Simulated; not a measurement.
**SrTiO3: response to strain**

SrTiO3 is deformed so: zz strain of +2 %. What stress and forces result, by LAPW, PAW and all-electron datasets made for the crystal?

Computed with an electronic-structure code (DFT PBEsol, scalar-relativistic, unless a step's input says otherwise).

### 1 Starting point

The structure is cubic, space group Pm-3m (No. 221). The conventional cell has a = 3.905 Å, b = 3.905 Å, c = 3.905 Å, α = 90.00°, β = 90.00°, γ = 90.00°. Sr (site symmetry m-3m) has 12 O at 2.76 Å as nearest neighbours. Ti (site symmetry m-3m) is surrounded by 6 O at 1.95 Å. O (site symmetry 4/mmm) has 2 Ti at 1.95 Å and 4 Sr at 2.76 Å as nearest neighbours.

Coordinates:

```cif
data_structure
_symmetry_space_group_name_H-M 'P 1'
_symmetry_Int_Tables_number 1
_cell_length_a 3.9050
_cell_length_b 3.9050
_cell_length_c 3.9050
_cell_angle_alpha 90.000
_cell_angle_beta 90.000
_cell_angle_gamma 90.000
_cell_volume 59.55
loop_
_atom_site_label
_atom_site_type_symbol
_atom_site_fract_x
_atom_site_fract_y
_atom_site_fract_z
_atom_site_occupancy
Sr1 Sr 0.00000 0.00000 0.00000 1
Ti1 Ti 0.50000 0.50000 0.50000 1
O1 O 0.00000 0.50000 0.50000 1
O2 O 0.50000 0.00000 0.50000 1
O3 O 0.50000 0.50000 0.00000 1
```

Atoms are numbered in the order of the input: Sr1, Ti2, O3, O4, O5.

### 2 The deformed structure

Space group Pm-3m before, P4/mmm after.

### 3 LAPW, all electrons

Contents of input.yaml:

```yaml
crystal:
  lattice:
    - [3.905, 0.0, 0.0]
    - [0.0, 3.905, 0.0]
    - [0.0, 0.0, 3.9831]
  atoms:
    - { symbol: Sr, position: [0.0, 0.0, 0.0] }
    - { symbol: Ti, position: [0.5, 0.5, 0.5] }
    - { symbol: O, position: [0.0, 0.5, 0.5] }
    - { symbol: O, position: [0.5, 0.0, 0.5] }
    - { symbol: O, position: [0.5, 0.5, 0.0] }
kpoints:
  mp_grid: { grid: [7, 7, 7] }
  band_path:
    path:
      - [0.0, 0.0, 0.0]
      - [0.0, 0.5, 0.0]
      - [0.5, 0.5, 0.0]
      - [0.0, 0.0, 0.0]
      - [0.0, 0.0, 0.5]
      - [0.0, 0.5, 0.5]
      - [0.5, 0.5, 0.5]
      - [0.0, 0.0, 0.5]
      - [0.0, 0.5, 0.0]
    npoints: 5
scf:
  occupations: { method: fermi_dirac, width: 0.05 }
hamiltonian:
  xc: pbesol
  pseudopotentials: { kind: all_electron, lapw: { basis_error: 0.001 } }
output:
  forces: true
  stress: true
  eigenvalues: true
```

Run with:

```
> dft run input.yaml --threads 2 --pin off --max-ram 8192MiB --backend cpu --events-out ev --progress --plain --runs-dir out
```

The log of the run:

```text
LAPW: plane waves up to 10.336 Å⁻¹, error target 1.0e-3 eV per atom; small_component_spin mean_spin; O in spheres of 0.909 Å, 8 of its electrons in bands, Dirac shells []; Ti in spheres of 1.043 Å, 20 of its electrons in bands, Dirac shells []; Sr in spheres of 1.043 Å, 28 of its electrons in bands, Dirac shells []
Engine: dft
Pseudopotentials: kind: all_electron
Pseudopotential: Sr, LAPW, valence charge 28, Koelling and Harmon's equation, gaussian nucleus
Pseudopotential: Ti, LAPW, valence charge 20, Koelling and Harmon's equation, gaussian nucleus
Pseudopotential: O, LAPW, valence charge 8, Koelling and Harmon's equation, gaussian nucleus
Functional definition: PBEsol
  exchange = pbesol_x
  correlation = pbesol_c
Crystal: 5 atoms, lattice volume = 60.738 Å³
Basis set: ecut = 407.03963094511056 eV, 1157 PW (Γ), exchange–correlation at level 2
Bands: 44, of which v1, the nominal top of the filled ones, is band 36 counted from 1 (35 counted from 0)
Symmetry: 16 space group operations
Space group: P4/mmm (ITA 123), of the structure as read, at distance tolerance 3.9e-5 Å
k-points: 40 of 343
Non-local potential: Sr, projectors of the file, none
Non-local potential: Ti, projectors of the file, none
Non-local potential: O, projectors of the file, none
Initial density: superposition of atomic densities (chi_scale 0.1, normalization cell, long waves kept (reshape's long-wave potential 0.00 eV rms))
Initial wavefunctions: plane waves of lowest kinetic energy (no species holds an atomic orbital)
Functional: x = pbesol(κ = 0.804, μ = 0.12345679012345678), c = pbesol(β = 0.046)
iter 1 solved again at ethr=1.72e-2 eV; its pass at ethr=1.00e-1 eV (dr2=1.24e1 eV) is discarded
SCF iter   1: F=—  HF=-115814.456365 eV  |F-HF|=—  |Δ(HF+E_count)|=         —  Δρ=1.34e-1  dr2=1.24e1  ethr=1.72e-2  ⟨swp⟩=2.0  Hψ=11006  notcnv=0
preconditioner: auto → Resta (q_TF=auto, 2.807 Å⁻¹)  ε∞=3.2  [insulator: Δε(μ)=5.831 eV  Ē_g=20.025 eV  σ=0.050 eV  W_gap=1.00  n_scr=26 (ndim 8)  ℏωp=29.4 eV  f_vac=0.000  D(μ)=0.00/eV (n_scr^D=0)  ε∞_Penn≈3.2]
SCF iter   2: F=—  HF=-115810.757645 eV  |F-HF|=—  |Δ(HF+E_count)|=    3.70e0  Δρ=8.55e-2  dr2=6.29e0  ethr=1.72e-2  ⟨swp⟩=3.0  Hψ=5597  notcnv=0
preconditioner: auto → Kerker (q_TF=auto, 2.807 Å⁻¹)  [metal: Δε(μ)=0.033 eV  Ē_g=12.279 eV  σ=0.050 eV  W_gap=0.16  n_scr=26 (ndim 8)  ℏωp=26.1 eV  f_vac=0.000  D(μ)=1.57/eV (n_scr^D=6)]
SCF iter   3: F=—  HF=-115809.112182 eV  |F-HF|=—  |Δ(HF+E_count)|=    1.65e0  Δρ=4.87e-2  dr2=1.75e0  ethr=8.73e-3  ⟨swp⟩=3.0  Hψ=5226  notcnv=0
SCF iter   4: F=—  HF=-115808.699246 eV  |F-HF|=—  |Δ(HF+E_count)|=   4.13e-1  Δρ=2.03e-2  dr2=3.54e-1  ethr=2.44e-3  ⟨swp⟩=2.1  Hψ=5312  notcnv=0
SCF iter   5: F=—  HF=-115808.726882 eV  |F-HF|=—  |Δ(HF+E_count)|=         —  Δρ=1.73e-2  dr2=2.81e-1  ethr=4.92e-4  ⟨swp⟩=3.0  Hψ=5595  notcnv=0
the basis was enlarged: its passes take 179.5 KiB over the memory plan, 2 of 2 planned eigensolver slots
SCF iter   6: F=—  HF=-115808.641190 eV  |F-HF|=—  |Δ(HF+E_count)|=   8.57e-2  Δρ=5.30e-3  dr2=3.06e-2  ethr=3.91e-4  ⟨swp⟩=2.0  Hψ=5173  notcnv=0
SCF iter   7: F=—  HF=-115808.634653 eV  |F-HF|=—  |Δ(HF+E_count)|=   6.54e-3  Δρ=2.25e-3  dr2=6.36e-3  ethr=4.25e-5  ⟨swp⟩=2.0  Hψ=5275  notcnv=0
SCF iter   8: F=—  HF=-115808.633036 eV  |F-HF|=—  |Δ(HF+E_count)|=   1.62e-3  Δρ=1.10e-3  dr2=1.66e-3  ethr=8.84e-6  ⟨swp⟩=2.0  Hψ=5236  notcnv=0
SCF iter   9: F=—  HF=-115808.632772 eV  |F-HF|=—  |Δ(HF+E_count)|=   2.64e-4  Δρ=7.52e-4  dr2=5.61e-4  ethr=2.31e-6  ⟨swp⟩=2.0  Hψ=5234  notcnv=0
iter 10 solved again at ethr=1.49e-8 eV; its pass at ethr=7.79e-7 eV (dr2=1.07e-5 eV) is discarded
SCF iter  10: F=—  HF=-115808.632629 eV  |F-HF|=—  |Δ(HF+E_count)|=   1.44e-4  Δρ=1.11e-4  dr2=1.07e-5  ethr=1.49e-8  ⟨swp⟩=2.0  Hψ=8765  notcnv=0
SCF iter  11: F=—  HF=-115808.632622 eV  |F-HF|=—  |Δ(HF+E_count)|=   7.21e-6  Δρ=2.40e-5  dr2=4.19e-7  ethr=1.49e-8  ⟨swp⟩=2.0  Hψ=5200  notcnv=0
SCF iter  12: F=-115808.632622 eV  HF=-115808.632622 eV  |F-HF|=4.66e-8  |Δ(HF+E_count)|=   2.12e-7  Δρ=7.32e-6  dr2=5.70e-8  ethr=5.82e-10  ⟨swp⟩=3.0  Hψ=5297  notcnv=0
SCF 1 converged in 12 iterations: F = -115808.632622 eV  dr2 = 5.70e-8
NSCF: frozen V_eff on 41 k-points
SCF converged after 12 iterations
Free energy (F): -115808.632622 eV
Harris-Foulkes:  -115808.632622 eV  (|F-HF|=4.66e-8)
Internal energy: -115808.632622 eV  (E = F + TS)
E sigma→0 (E₀):  -115808.632622 eV
Fermi energy:    11.437971 eV
--- Per-component energies (eV) ---
  E_band       = -9876.593002
  E_kinetic    = 118568.318485
  E_xc         = -4611.490619
  E_electrostatic = -229765.460488  (all electrons and nuclei)
  E_smearing   = -0.000000  (= −TS)
  E_closure    = 0.000000  (closes the sum)
  E_atoms      = -115767.714495  (free atoms, spherical and without spin; not in F)
  Σ components = -115808.632622   (vs F -115808.632622, Δ=0.00e0)
  Basis errors (estimates in eV, not in F): energy 5.1e-4 per atom: plane waves 4.8e-4 (2.7e-4 summed), levels above the bands 2.5e-64, relativity 7.2e-8, radial functions 3.5e-5, core shells 6.7e-13; eigenvalues (radial functions only) 4.5e-6; not estimated: angular momenta, meshes, grids; target (lapw.basis_error) 1.0e-3; muffin-tin radii O 0.909 Å, Ti 1.043 Å, Sr 1.043 Å
--- Forces (eV/Å), atoms counted from 1 ---
  atom   1  Sr     0.00000000     0.00000000     0.00000000
  atom   2  Ti     0.00000000    -0.00000000    -0.00000000
  atom   3  O     -0.00000000     0.00000000     0.00000000
  atom   4  O     -0.00000000    -0.00000000    -0.00000000
  atom   5  O      0.00000000    -0.00000000    -0.00000000
  max |Σ_I F_I| component: 3.00e-29 eV/Å
--- Stress (GPa, compression-positive) ---
       -3.843906       0.000000       0.000000
        0.000000      -3.843906       0.000000
        0.000000       0.000000      -7.940099
  P = ⅓ Tr σ = -5.2093 GPa (-52.093 kbar)
--- Band table (eV; the first three rows and the last of 40) ---
  k-point 0: bands = ["-519.9134", "-491.7499", "-491.7499", "-491.7150", "-427.5138", "-427.5046", "-427.5046", "-314.2721", "-236.8728", "-236.8727", "-236.8727", "-109.0725", "-109.0724", "-109.0717", "-109.0717", "-109.0712", "-45.6745", "-22.0994", "-22.0459", "-22.0459", "-22.0292", "-6.7444", "-5.7953", "-5.7036", "-4.1336", "-4.1068", "-4.1068", "7.6444", "7.7419", "7.7419", "9.3395", "9.4095", "9.4095", "10.1693", "10.1855", "10.1855", "12.3243", "12.3243", "12.3564", "14.6899", "14.8541", "15.7451", "15.9176", "16.4074"]
  k-point 1: bands = ["-519.9134", "-491.7499", "-491.7499", "-491.7150", "-427.5138", "-427.5046", "-427.5046", "-314.2721", "-236.8728", "-236.8727", "-236.8727", "-109.0725", "-109.0724", "-109.0717", "-109.0717", "-109.0712", "-45.6743", "-22.1227", "-22.0455", "-22.0455", "-22.0129", "-6.7688", "-5.7889", "-5.6988", "-4.0993", "-4.0993", "-4.0049", "7.4207", "7.7305", "7.7305", "9.1732", "9.1732", "9.1777", "9.5848", "10.0710", "10.0710", "12.3834", "12.7380", "12.7380", "14.8590", "15.2662", "16.0801", "16.2134", "16.8699"]
  k-point 2: bands = ["-519.9134", "-491.7499", "-491.7499", "-491.7150", "-427.5138", "-427.5046", "-427.5046", "-314.2721", "-236.8728", "-236.8727", "-236.8727", "-109.0725", "-109.0724", "-109.0717", "-109.0717", "-109.0712", "-45.6738", "-22.1613", "-22.0445", "-22.0445", "-21.9897", "-6.8671", "-5.7746", "-5.5922", "-4.0824", "-4.0824", "-3.7588", "6.9030", "7.7111", "7.7111", "8.6408", "8.7111", "8.7111", "8.8527", "9.9227", "9.9227", "12.4454", "13.5046", "13.5046", "14.8652", "16.1900", "16.8365", "16.9485", "18.1289"]
  k-point 39: bands = ["-519.9134", "-491.7499", "-491.7499", "-491.7150", "-427.5138", "-427.5046", "-427.5046", "-314.2721", "-236.8728", "-236.8727", "-236.8727", "-109.0725", "-109.0724", "-109.0717", "-109.0717", "-109.0712", "-45.6705", "-22.1107", "-22.1097", "-22.0781", "-22.0427", "-5.6094", "-5.4761", "-5.4485", "-4.3290", "-4.3052", "-4.2021", "6.0147", "6.4238", "6.6095", "6.7201", "6.8732", "6.9274", "10.3700", "10.4036", "10.4819", "14.7736", "14.7871", "14.8754", "17.5364", "17.5457", "17.6360", "18.4568", "18.7737"]
```

Run time: 34 s. Hardware: 2 threads of Arm Neoverse V2, shared host; peak memory 0.63 GiB.

This run gives: pressure -5.21 GPa; gap 1.75 eV, indirect from A to Γ.

[end of part 1 of 2]
